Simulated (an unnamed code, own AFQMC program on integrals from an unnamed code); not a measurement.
# GePH (singlet): quantum Monte Carlo beside coupled cluster, cc-pVDZ

Aim: compute GePH (singlet) with auxiliary-field quantum Monte Carlo on the same integrals as coupled cluster, and set the energies side by side.

Program: unnamed code, Gaussian basis, and an in-house AFQMC program on its integrals; all values are calculated. Level of theory: cc-pVDZ, frozen cores. These are calculated values, not measurements.

To be run: PBE (unrestricted); CCSD(T) on RHF; r2SCAN (unrestricted); PBE0 (unrestricted); CCSDT(Q) on RHF; B3LYP (unrestricted); wB97M-V (unrestricted); CCSDTQ on RHF; CCSD(T) on RHF; B2PLYP (unrestricted); CCSD(T) on RHF; PBE (unrestricted); r2SCAN (unrestricted); PBE0 (unrestricted); B3LYP (unrestricted); wB97M-V (unrestricted); B2PLYP (unrestricted); Phaseless AFQMC, CISD trial on RHF; Phaseless AFQMC, single-determinant trial on RHF; Free-projection AFQMC, CISD trial on RHF; Phaseless AFQMC, CID trial on RHF; UHF; CCSD(T) on UHF; CCSDT(Q) on UHF; CCSDTQ on UHF; Phaseless AFQMC, CISD trial on UHF; Phaseless AFQMC, single-determinant trial on UHF; Phaseless AFQMC, CID trial on UHF.

5 further runs of the same task are left out: 5 that didn't finish.

### 1 The system

The geometry is a PBE0/def2-TZVP stationary point (not a proven minimum). No spin-orbit coupling is included. The filled d shell of Ge may be among the frozen orbitals whatever the setting's name suggests; the logs give the count.

3 atoms, charge 0, spin multiplicity 1.

Atoms are counted from 1 here; the program's logs count them from 0.

Bond lengths: Ge1–P2 1.995 Å, Ge1–H3 1.522 Å. Angles: P2–Ge1–H3 180.0°.

### 2 PBE (unrestricted)

in.yaml

```yaml
crystal:
  periodic: [false, false, false]
  atoms:
    - {symbol: Ge, position_ang: [0.000000, 0.000000, 0.157800]}
    - {symbol: P, position_ang: [0.000000, 0.000000, -1.837300]}
    - {symbol: H, position_ang: [0.000000, 0.000000, 1.679500]}
basis:
  gaussian: {orbitals: cc-pVDZ}
magnetization: {spin_polarized: true, initial_magnetization: 0}
hamiltonian: {xc: {name: PBE}}
output: {orbitals: {seedname: orbitals}}
```

On the command line:

```bash
dft run in.yaml --threads 1 --pin off --events-out ev --progress --plain --max-ram 5632MiB --backend cpu
```

Log (excerpt; [...] marks lines left out):

```text
Functional definition: PBE
  name "PBE"
  cite "Perdew, Burke & Ernzerhof, Phys. Rev. Lett. 77, 3865 (1996) doi:10.1103/PhysRevLett.77.3865"
  parent pbe
[...]
563 factors; integrals over basis functions are off by at most 1.2e-3 eV
[...]
mean field -65808.06193698 eV, -2418.4016698777 hartree, gradient 2.7e-6 eV, S^2 0.000000; 1 other end points of the search recorded, 0 dependent functions left out
reference -65808.06196319 eV, -2418.4016708408 hartree; 24, 24 occupied and 26, 26 virtual orbitals, 563 factors
Total energy: -65808.06196319 eV, -2418.4016708408 hartree
```

Run time: 1.1 s. Hardware: 1 thread of AMD EPYC 7R13 (Zen 3), shared host; peak memory 0.68 GiB.

From the report: ⟨S²⟩ of the determinant 0.000 (pure singlet: 0.00).

### 3 CCSD(T) on RHF

Edit in.yaml of step 2 so:

```diff
@@ -8,4 +8,3 @@
   gaussian: {orbitals: cc-pVDZ}
-magnetization: {spin_polarized: true, initial_magnetization: 0}
-hamiltonian: {xc: {name: PBE}}
-output: {orbitals: {seedname: orbitals}}
+magnetization: {spin_polarized: false}
+correlation: {method: ccsd_t, electrons: outside_noble_gas, hamiltonian_folder: ham}
```

On the command line:

```bash
dft run in.yaml --threads 1 --pin off --events-out ev --progress --plain --max-ram 16896MiB --backend cuda --devices 0, --max-vram 18GiB
```

Log (excerpt; [...] marks lines left out):

```text
Functional definition: HF
  name "HF"
  cite "Fock, Z. Phys. 61, 126 (1930) doi:10.1007/BF01340294"
  parent pbe
[...]
563 factors; integrals over basis functions are off by at most 1.2e-3 eV
[...]
mean field -65758.71440291 eV, -2416.5881814493 hartree, gradient 9.2e-7 eV, S^2 0.000000; 0 other end points of the search recorded, 0 dependent functions left out; unrestricted orbitals would lower it
[...]
reference -65758.71440291 eV, -2416.5881814493 hartree; 5, 5 occupied and 26, 26 virtual orbitals, 563 factors
second order -5.67152698 eV of doubles, -0.00000000 eV of singles
cycle   1  -5.85516869 eV  change   -1.8e-1 eV  update   1.0e-1
[...]
cycle  10  -6.21330220 eV  change   -5.3e-6 eV  update   6.9e-6
perturbative correction -0.36801787 eV, -0.0135244073 hartree
Total energy: -65765.29572297 eV, -2416.8300405008 hartree
```

Run time: 3 s. Hardware: 1 × NVIDIA H100 80GB HBM3 with 1 thread of AMD EPYC 7R13 (Zen 3), shared host; peak host memory 0.81 GiB.

From the report: correlation -6.5813 eV; T1 0.021; largest double amplitude 0.13.

This run also writes the integrals to the folder ham.

### 4 r2SCAN (unrestricted)

Edit in.yaml of step 3 so:

```diff
@@ -8,3 +8,3 @@
   gaussian: {orbitals: cc-pVDZ}
-magnetization: {spin_polarized: false}
-correlation: {method: ccsd_t, electrons: outside_noble_gas, hamiltonian_folder: ham}
+magnetization: {spin_polarized: true, initial_magnetization: 0}
+hamiltonian: {xc: {name: r2SCAN}}
```

On the command line:

```bash
dft run in.yaml --threads 1 --pin off --events-out ev --progress --plain --max-ram 5632MiB --backend cpu
```

Log (excerpt; [...] marks lines left out):

```text
Functional definition: r2SCAN
  name "r2SCAN"
  cite "Furness, Kaplan, Ning, Perdew & Sun, J. Phys. Chem. Lett. 11, 8208 (2020) doi:10.1021/acs.jpclett.0c02405"
  cite "Furness, Kaplan, Ning, Perdew & Sun, J. Phys. Chem. Lett. 11, 9248 (2020) doi:10.1021/acs.jpclett.0c03077"
  parent r2scan
[...]
563 factors; integrals over basis functions are off by at most 1.2e-3 eV
[...]
mean field -65819.77355070 eV, -2418.8320637432 hartree, gradient 4.5e-5 eV, S^2 0.000000; 1 other end points of the search recorded, 0 dependent functions left out
reference -65819.77355921 eV, -2418.8320640559 hartree; 24, 24 occupied and 26, 26 virtual orbitals, 563 factors
Total energy: -65819.77355921 eV, -2418.8320640559 hartree
```

Wall time 2.5 s (1 thread of AMD EPYC 7R13 (Zen 3), shared host); peak memory 0.68 GiB.

From the report: ⟨S²⟩ of the determinant 0.000 (pure singlet: 0.00).

### 5 PBE0 (unrestricted)

Edit in.yaml of step 4 so:

```diff
@@ -9,2 +9,3 @@
 magnetization: {spin_polarized: true, initial_magnetization: 0}
-hamiltonian: {xc: {name: r2SCAN}}
+hamiltonian: {xc: {name: PBE0}}
+output: {orbitals: {seedname: orbitals}}
```

Same command.

Log (excerpt; [...] marks lines left out):

```text
Functional definition: PBE0
  name "PBE0"
  cite "Adamo & Barone, J. Chem. Phys. 110, 6158 (1999) doi:10.1063/1.478522"
  cite "Perdew, Burke & Ernzerhof, Phys. Rev. Lett. 77, 3865 (1996) doi:10.1103/PhysRevLett.77.3865"
  parent pbe
[...]
563 factors; integrals over basis functions are off by at most 1.2e-3 eV
[...]
mean field -65810.10238114 eV, -2418.4766548175 hartree, gradient 2.2e-5 eV, S^2 0.000000; 1 other end points of the search recorded, 0 dependent functions left out
reference -65810.10240087 eV, -2418.4766555423 hartree; 24, 24 occupied and 26, 26 virtual orbitals, 563 factors
Total energy: -65810.10240087 eV, -2418.4766555423 hartree
```

Run time: 1.6 s. Hardware: 1 thread of AMD EPYC 7R13 (Zen 3), shared host; peak memory 0.68 GiB.

From the report: ⟨S²⟩ of the determinant 0.000 (pure singlet: 0.00).

### 6 CCSDT(Q) on RHF

Edit in.yaml of step 5 so:

```diff
@@ -8,4 +8,3 @@
   gaussian: {orbitals: cc-pVDZ}
-magnetization: {spin_polarized: true, initial_magnetization: 0}
-hamiltonian: {xc: {name: PBE0}}
-output: {orbitals: {seedname: orbitals}}
+magnetization: {spin_polarized: false}
+correlation: {method: ccsdt_q, electrons: outside_noble_gas}
```

On the command line:

```bash
dft run in.yaml --threads 1 --pin off --events-out ev --progress --plain --max-ram 16896MiB --backend cuda --devices 0, --max-vram 18GiB
```

Log (excerpt; [...] marks lines left out):

```text
Functional definition: HF
  name "HF"
  cite "Fock, Z. Phys. 61, 126 (1930) doi:10.1007/BF01340294"
  parent pbe
[...]
954 factors; integrals over basis functions are off by at most 2.4e-7 eV
[...]
mean field -65758.71452272 eV, -2416.5881858523 hartree, gradient 7.5e-7 eV, S^2 0.000000; 0 other end points of the search recorded, 0 dependent functions left out; unrestricted orbitals would lower it
[...]
reference -65758.71452272 eV, -2416.5881858523 hartree; 5, 5 occupied and 26, 26 virtual orbitals, 954 factors
second order -5.67153833 eV of doubles, -0.00000000 eV of singles
cycle   1  -5.85517182 eV  change   -1.8e-1 eV  update   1.2e-1
[...]
cycle  15  -6.60331683 eV  change   -4.0e-7 eV  update   9.3e-7
perturbative correction -0.04180142 eV, -0.0015361737 hartree
Total energy: -65765.35964096 eV, -2416.8323894435 hartree
```

It took 2.9 s on 1 × NVIDIA H100 80GB HBM3 with 1 thread of AMD EPYC 7R13 (Zen 3), shared host; peak host memory 0.82 GiB.

From the report: correlation -6.6451 eV; T1 0.022; largest double amplitude 0.15.

### 7 B3LYP (unrestricted)

Edit in.yaml of step 6 so:

```diff
@@ -8,3 +8,3 @@
   gaussian: {orbitals: cc-pVDZ}
-magnetization: {spin_polarized: false}
-correlation: {method: ccsdt_q, electrons: outside_noble_gas}
+magnetization: {spin_polarized: true, initial_magnetization: 0}
+hamiltonian: {xc: {name: B3LYP}}
```

On the command line:

```bash
dft run in.yaml --threads 1 --pin off --events-out ev --progress --plain --max-ram 5632MiB --backend cpu
```

Log (excerpt; [...] marks lines left out):

```text
Functional definition: B3LYP
  name "B3LYP"
  cite "Stephens, Devlin, Chabalowski & Frisch, J. Phys. Chem. 98, 11623 (1994) doi:10.1021/j100096a001"
  cite "Becke, Phys. Rev. A 38, 3098 (1988) doi:10.1103/PhysRevA.38.3098"
  cite "Lee, Yang & Parr, Phys. Rev. B 37, 785 (1988) doi:10.1103/PhysRevB.37.785"
  cite "Vosko, Wilk & Nusair, Can. J. Phys. 58, 1200 (1980) doi:10.1139/p80-159"
[...]
563 factors; integrals over basis functions are off by at most 1.2e-3 eV
[...]
mean field -65822.53330853 eV, -2418.9334829728 hartree, gradient 2.4e-5 eV, S^2 0.000000; 1 other end points of the search recorded, 0 dependent functions left out
reference -65822.53350136 eV, -2418.9334900593 hartree; 24, 24 occupied and 26, 26 virtual orbitals, 563 factors
Total energy: -65822.53350136 eV, -2418.9334900593 hartree
```

It took 1.5 s on 1 thread of AMD EPYC 7R13 (Zen 3), shared host; peak memory 0.68 GiB.

From the report: ⟨S²⟩ of the determinant 0.000 (pure singlet: 0.00).

### 8 wB97M-V (unrestricted)

Edit in.yaml of step 7 so:

```diff
@@ -9,2 +9,3 @@
 magnetization: {spin_polarized: true, initial_magnetization: 0}
-hamiltonian: {xc: {name: B3LYP}}
+hamiltonian: {xc: {name: wB97M-V}}
+output: {orbitals: {seedname: orbitals}}
```

Launched as before.

Log (excerpt; [...] marks lines left out):

```text
Functional definition: wB97M-V
  name "wB97M-V"
  cite "Mardirossian & Head-Gordon, J. Chem. Phys. 144, 214110 (2016) doi:10.1063/1.4952647"
  cite "Becke, J. Chem. Phys. 107, 8554 (1997) doi:10.1063/1.475007"
  cite "Vydrov & Van Voorhis, J. Chem. Phys. 133, 244103 (2010) doi:10.1063/1.3521275"
  # Of w^i u^j: cxij and so on, Table III.
[...]
  gx(w, u) = 1 - cx + cx01*u + cx10*w
[...]
563 factors; integrals over basis functions are off by at most 1.2e-3 eV
153 factors; integrals over basis functions are off by at most 7.4e-6 eV
[...]
mean field -65816.97202889 eV, -2418.7291097156 hartree, gradient 2.7e-5 eV, S^2 0.000000; 1 other end points of the search recorded, 0 dependent functions left out
reference -65816.97205901 eV, -2418.7291108227 hartree; 24, 24 occupied and 26, 26 virtual orbitals, 563 factors
Total energy: -65816.97205901 eV, -2418.7291108227 hartree
```

It took 5.5 s on 1 thread of AMD EPYC 7R13 (Zen 3), shared host; peak memory 0.68 GiB.

From the report: ⟨S²⟩ of the determinant 0.000 (pure singlet: 0.00).

### 9 CCSDTQ on RHF

Edit in.yaml of step 8 so:

```diff
@@ -8,4 +8,3 @@
   gaussian: {orbitals: cc-pVDZ}
-magnetization: {spin_polarized: true, initial_magnetization: 0}
-hamiltonian: {xc: {name: wB97M-V}}
-output: {orbitals: {seedname: orbitals}}
+magnetization: {spin_polarized: false}
+correlation: {method: ccsdtq, electrons: outside_noble_gas}
```

On the command line:

```bash
dft run in.yaml --threads 1 --pin off --events-out ev --progress --plain --max-ram 16896MiB --backend cuda --devices 0, --max-vram 18GiB
```

Log (excerpt; [...] marks lines left out):

```text
Functional definition: HF
  name "HF"
  cite "Fock, Z. Phys. 61, 126 (1930) doi:10.1007/BF01340294"
  parent pbe
[...]
954 factors; integrals over basis functions are off by at most 2.4e-7 eV
[...]
mean field -65758.71452272 eV, -2416.5881858523 hartree, gradient 7.5e-7 eV, S^2 0.000000; 0 other end points of the search recorded, 0 dependent functions left out; unrestricted orbitals would lower it
19 core orbitals not correlated: weight in the atoms' cores, before any rotation towards them, 0.998 or more for the frozen orbitals, at most 0.001 for the correlated occupied ones
reference -65758.71452272 eV, -2416.5881858523 hartree; 5, 5 occupied and 26, 26 virtual orbitals, 954 factors
second order -5.67153833 eV of doubles, -0.00000000 eV of singles
cycle   1  -5.85517182 eV  change   -1.8e-1 eV  update   1.3e-1
[...]
cycle  18  -6.64051905 eV  change    7.6e-7 eV  update   3.3e-7
Total energy: -65765.35504177 eV, -2416.8322204263 hartree
```

Run time: 7 s. Hardware: 1 × NVIDIA H100 80GB HBM3 with 1 thread of AMD EPYC 7R13 (Zen 3), shared host; peak host memory 0.83 GiB.

From the report: correlation -6.6405 eV; T1 0.021; largest double amplitude 0.15.

### 10 CCSD(T) on RHF

Edit in.yaml of step 9 so:

```diff
@@ -7,4 +7,4 @@
 basis:
-  gaussian: {orbitals: cc-pVDZ}
+  gaussian: {orbitals: def2-TZVPP}
 magnetization: {spin_polarized: false}
-correlation: {method: ccsdtq, electrons: outside_noble_gas}
+correlation: {method: ccsd_t, electrons: outside_noble_gas}
```

Same command.

Log (excerpt; [...] marks lines left out):

```text
Functional definition: HF
  name "HF"
  cite "Fock, Z. Phys. 61, 126 (1930) doi:10.1007/BF01340294"
  parent pbe
[...]
646 factors; integrals over basis functions are off by at most 1.3e-3 eV
[...]
mean field -65759.76964459 eV, -2416.6269608660 hartree, gradient 1.8e-6 eV, S^2 0.000000; 0 other end points of the search recorded, 0 dependent functions left out; unrestricted orbitals would lower it
[...]
reference -65759.76964459 eV, -2416.6269608660 hartree; 5, 5 occupied and 80, 80 virtual orbitals, 646 factors
second order -6.92537448 eV of doubles, -0.00000000 eV of singles
cycle   1  -7.04330451 eV  change   -1.2e-1 eV  update   1.0e-1
[...]
cycle  10  -7.41595824 eV  change    7.1e-6 eV  update   7.7e-6
perturbative correction -0.52400353 eV, -0.0192567746 hartree
Total energy: -65767.70960636 eV, -2416.9187490791 hartree
```

Run time: 1.9 s. Hardware: 1 × NVIDIA H100 80GB HBM3 with 1 thread of AMD EPYC 7R13 (Zen 3), shared host; peak host memory 0.82 GiB.

From the report: correlation -7.9400 eV; T1 0.021; largest double amplitude 0.11.

### 11 B2PLYP (unrestricted)

Edit in.yaml of step 10 so:

```diff
@@ -7,4 +7,5 @@
 basis:
-  gaussian: {orbitals: def2-TZVPP}
-magnetization: {spin_polarized: false}
-correlation: {method: ccsd_t, electrons: outside_noble_gas}
+  gaussian: {orbitals: cc-pVDZ}
+magnetization: {spin_polarized: true, initial_magnetization: 0}
+hamiltonian: {xc: {name: B2PLYP}}
+correlation: {electrons: outside_noble_gas}
```

On the command line:

```bash
dft run in.yaml --threads 1 --pin off --events-out ev --progress --plain --max-ram 5632MiB --backend cpu
```

Log (excerpt; [...] marks lines left out):

```text
Functional definition: B2PLYP
  name "B2PLYP"
  cite "Grimme, J. Chem. Phys. 124, 034108 (2006) doi:10.1063/1.2148954"
  cite "Becke, Phys. Rev. A 38, 3098 (1988) doi:10.1103/PhysRevA.38.3098"
  cite "Lee, Yang & Parr, Phys. Rev. B 37, 785 (1988) doi:10.1103/PhysRevB.37.785"
[...]
563 factors; integrals over basis functions are off by at most 1.2e-3 eV
[...]
mean field -65803.87835944 eV, -2418.2479262386 hartree, gradient 4.0e-6 eV, S^2 0.000000; 4 other end points of the search recorded, 0 dependent functions left out
19 core orbitals not correlated: weight in the atoms' cores, before any rotation towards them, 0.998 or more for the frozen orbitals, at most 0.001 for the correlated occupied ones
reference -65803.87848308 eV, -2418.2479307824 hartree; 5, 5 occupied and 26, 26 virtual orbitals, 563 factors
second order -7.59791879 eV of doubles, -0.00000000 eV of singles
Total energy: -65805.92992115 eV, -2418.3233197410 hartree
```

Wall time 2.9 s (1 thread of AMD EPYC 7R13 (Zen 3), shared host); peak memory 0.68 GiB.

From the report: ⟨S²⟩ of the determinant 0.000 (pure singlet: 0.00).

### 12 CCSD(T) on RHF

in.yaml

```yaml
crystal:
  periodic: [false, false, false]
  atoms:
    - {symbol: Ge, position_ang: [0.000000, 0.000000, 0.157800]}
    - {symbol: P, position_ang: [0.000000, 0.000000, -1.837300]}
    - {symbol: H, position_ang: [0.000000, 0.000000, 1.679500]}
basis:
  gaussian: {orbitals: "def2-QZVPP.json"}
magnetization: {spin_polarized: false}
correlation: {method: ccsd_t, electrons: outside_noble_gas}
```

On the command line:

```bash
dft run in.yaml --threads 1 --pin off --events-out ev --progress --plain --max-ram 16896MiB --backend cuda --devices 0, --max-vram 18GiB
```

Log (excerpt; [...] marks lines left out):

```text
Functional definition: HF
  name "HF"
  cite "Fock, Z. Phys. 61, 126 (1930) doi:10.1007/BF01340294"
  parent pbe
[...]
1204 factors; integrals over basis functions are off by at most 1.1e-3 eV
[...]
mean field -65761.17471867 eV, -2416.6785963860 hartree, gradient 2.3e-6 eV, S^2 0.000000; 0 other end points of the search recorded, 0 dependent functions left out; unrestricted orbitals would lower it
[...]
reference -65761.17471867 eV, -2416.6785963860 hartree; 5, 5 occupied and 165, 165 virtual orbitals, 1204 factors
second order -7.39799890 eV of doubles, -0.00000000 eV of singles
cycle   1  -7.39963014 eV  change   -1.6e-3 eV  update   1.0e-1
[...]
cycle  11  -7.77312427 eV  change   -2.9e-6 eV  update   4.0e-6
perturbative correction -0.56982221 eV, -0.0209405798 hartree
Total energy: -65769.51766515 eV, -2416.9851940140 hartree
```

It took 2.6 s on 1 × NVIDIA H100 80GB HBM3 with 1 thread of AMD EPYC 7R13 (Zen 3), shared host; peak host memory 0.83 GiB.

From the report: correlation -8.3429 eV; T1 0.020; largest double amplitude 0.10.

### 13 PBE (unrestricted)

in.yaml

```yaml
crystal:
  periodic: [false, false, false]
  atoms:
    - {symbol: Ge, position_ang: [0.000000, 0.000000, 0.157800]}
    - {symbol: P, position_ang: [0.000000, 0.000000, -1.837300]}
    - {symbol: H, position_ang: [0.000000, 0.000000, 1.679500]}
basis:
  gaussian: {orbitals: def2-TZVP}
magnetization: {spin_polarized: true, initial_magnetization: 0}
hamiltonian: {xc: {name: PBE}}
output: {orbitals: {seedname: orbitals}}
```

On the command line:

```bash
dft run in.yaml --threads 1 --pin off --events-out ev --progress --plain --max-ram 5632MiB --backend cpu
```

Log (excerpt; [...] marks lines left out):

```text
Functional definition: PBE
  name "PBE"
  cite "Perdew, Burke & Ernzerhof, Phys. Rev. Lett. 77, 3865 (1996) doi:10.1103/PhysRevLett.77.3865"
  parent pbe
[...]
672 factors; their error is unknown
[...]
mean field -65809.18414214 eV, -2418.4429101565 hartree, gradient 1.3e-5 eV, S^2 0.000000; 1 other end points of the search recorded, 0 dependent functions left out
reference -65809.18417004 eV, -2418.4429111819 hartree; 24, 24 occupied and 67, 67 virtual orbitals, 672 factors
Total energy: -65809.18417004 eV, -2418.4429111819 hartree
```

Wall time 1.5 s (1 thread of AMD EPYC 7R13 (Zen 3), shared host); peak memory 0.68 GiB.

From the report: ⟨S²⟩ of the determinant 0.000 (pure singlet: 0.00).

### 14 r2SCAN (unrestricted)

Edit in.yaml of step 13 so:

```diff
@@ -9,3 +9,2 @@
 magnetization: {spin_polarized: true, initial_magnetization: 0}
-hamiltonian: {xc: {name: PBE}}
-output: {orbitals: {seedname: orbitals}}
+hamiltonian: {xc: {name: r2SCAN}}
```

Launched as before.

Log (excerpt; [...] marks lines left out):

```text
Functional definition: r2SCAN
  name "r2SCAN"
  cite "Furness, Kaplan, Ning, Perdew & Sun, J. Phys. Chem. Lett. 11, 8208 (2020) doi:10.1021/acs.jpclett.0c02405"
  cite "Furness, Kaplan, Ning, Perdew & Sun, J. Phys. Chem. Lett. 11, 9248 (2020) doi:10.1021/acs.jpclett.0c03077"
  parent r2scan
[...]
672 factors; their error is unknown
[...]
mean field -65820.90065086 eV, -2418.8734839101 hartree, gradient 3.3e-5 eV, S^2 0.000000; 2 other end points of the search recorded, 0 dependent functions left out
reference -65820.90066020 eV, -2418.8734842533 hartree; 24, 24 occupied and 67, 67 virtual orbitals, 672 factors
Total energy: -65820.90066020 eV, -2418.8734842533 hartree
```

It took 4.4 s on 1 thread of AMD EPYC 7R13 (Zen 3), shared host; peak memory 0.68 GiB.

From the report: ⟨S²⟩ of the determinant 0.000 (pure singlet: 0.00).

### 15 PBE0 (unrestricted)

Edit in.yaml of step 14 so:

```diff
@@ -9,2 +9,3 @@
 magnetization: {spin_polarized: true, initial_magnetization: 0}
-hamiltonian: {xc: {name: r2SCAN}}
+hamiltonian: {xc: {name: PBE0}}
+output: {orbitals: {seedname: orbitals}}
```

Same command.

Log (excerpt; [...] marks lines left out):

```text
Functional definition: PBE0
  name "PBE0"
  cite "Adamo & Barone, J. Chem. Phys. 110, 6158 (1999) doi:10.1063/1.478522"
  cite "Perdew, Burke & Ernzerhof, Phys. Rev. Lett. 77, 3865 (1996) doi:10.1103/PhysRevLett.77.3865"
  parent pbe
[...]
727 factors; their error is unknown
[...]
mean field -65811.14246580 eV, -2418.5148772237 hartree, gradient 4.9e-5 eV, S^2 0.000000; 1 other end points of the search recorded, 0 dependent functions left out
reference -65811.14248662 eV, -2418.5148779888 hartree; 24, 24 occupied and 67, 67 virtual orbitals, 727 factors
Total energy: -65811.14248662 eV, -2418.5148779888 hartree
```

Run time: 2.4 s. Hardware: 1 thread of AMD EPYC 7R13 (Zen 3), shared host; peak memory 0.68 GiB.

From the report: ⟨S²⟩ of the determinant 0.000 (pure singlet: 0.00).

### 16 B3LYP (unrestricted)

Edit in.yaml of step 15 so:

```diff
@@ -9,3 +9,2 @@
 magnetization: {spin_polarized: true, initial_magnetization: 0}
-hamiltonian: {xc: {name: PBE0}}
-output: {orbitals: {seedname: orbitals}}
+hamiltonian: {xc: {name: B3LYP}}
```

The command is unchanged.

Log (excerpt; [...] marks lines left out):

```text
Functional definition: B3LYP
  name "B3LYP"
  cite "Stephens, Devlin, Chabalowski & Frisch, J. Phys. Chem. 98, 11623 (1994) doi:10.1021/j100096a001"
  cite "Becke, Phys. Rev. A 38, 3098 (1988) doi:10.1103/PhysRevA.38.3098"
  cite "Lee, Yang & Parr, Phys. Rev. B 37, 785 (1988) doi:10.1103/PhysRevB.37.785"
  cite "Vosko, Wilk & Nusair, Can. J. Phys. 58, 1200 (1980) doi:10.1139/p80-159"
[...]
715 factors; their error is unknown
[...]
mean field -65823.65126874 eV, -2418.9745672528 hartree, gradient 2.1e-6 eV, S^2 0.000000; 1 other end points of the search recorded, 0 dependent functions left out
reference -65823.65146148 eV, -2418.9745743361 hartree; 24, 24 occupied and 67, 67 virtual orbitals, 715 factors
Total energy: -65823.65146148 eV, -2418.9745743361 hartree
```

It took 2.2 s on 1 thread of AMD EPYC 7R13 (Zen 3), shared host; peak memory 0.68 GiB.

From the report: ⟨S²⟩ of the determinant 0.000 (pure singlet: 0.00).

(Part 1 of 3 ends here.)
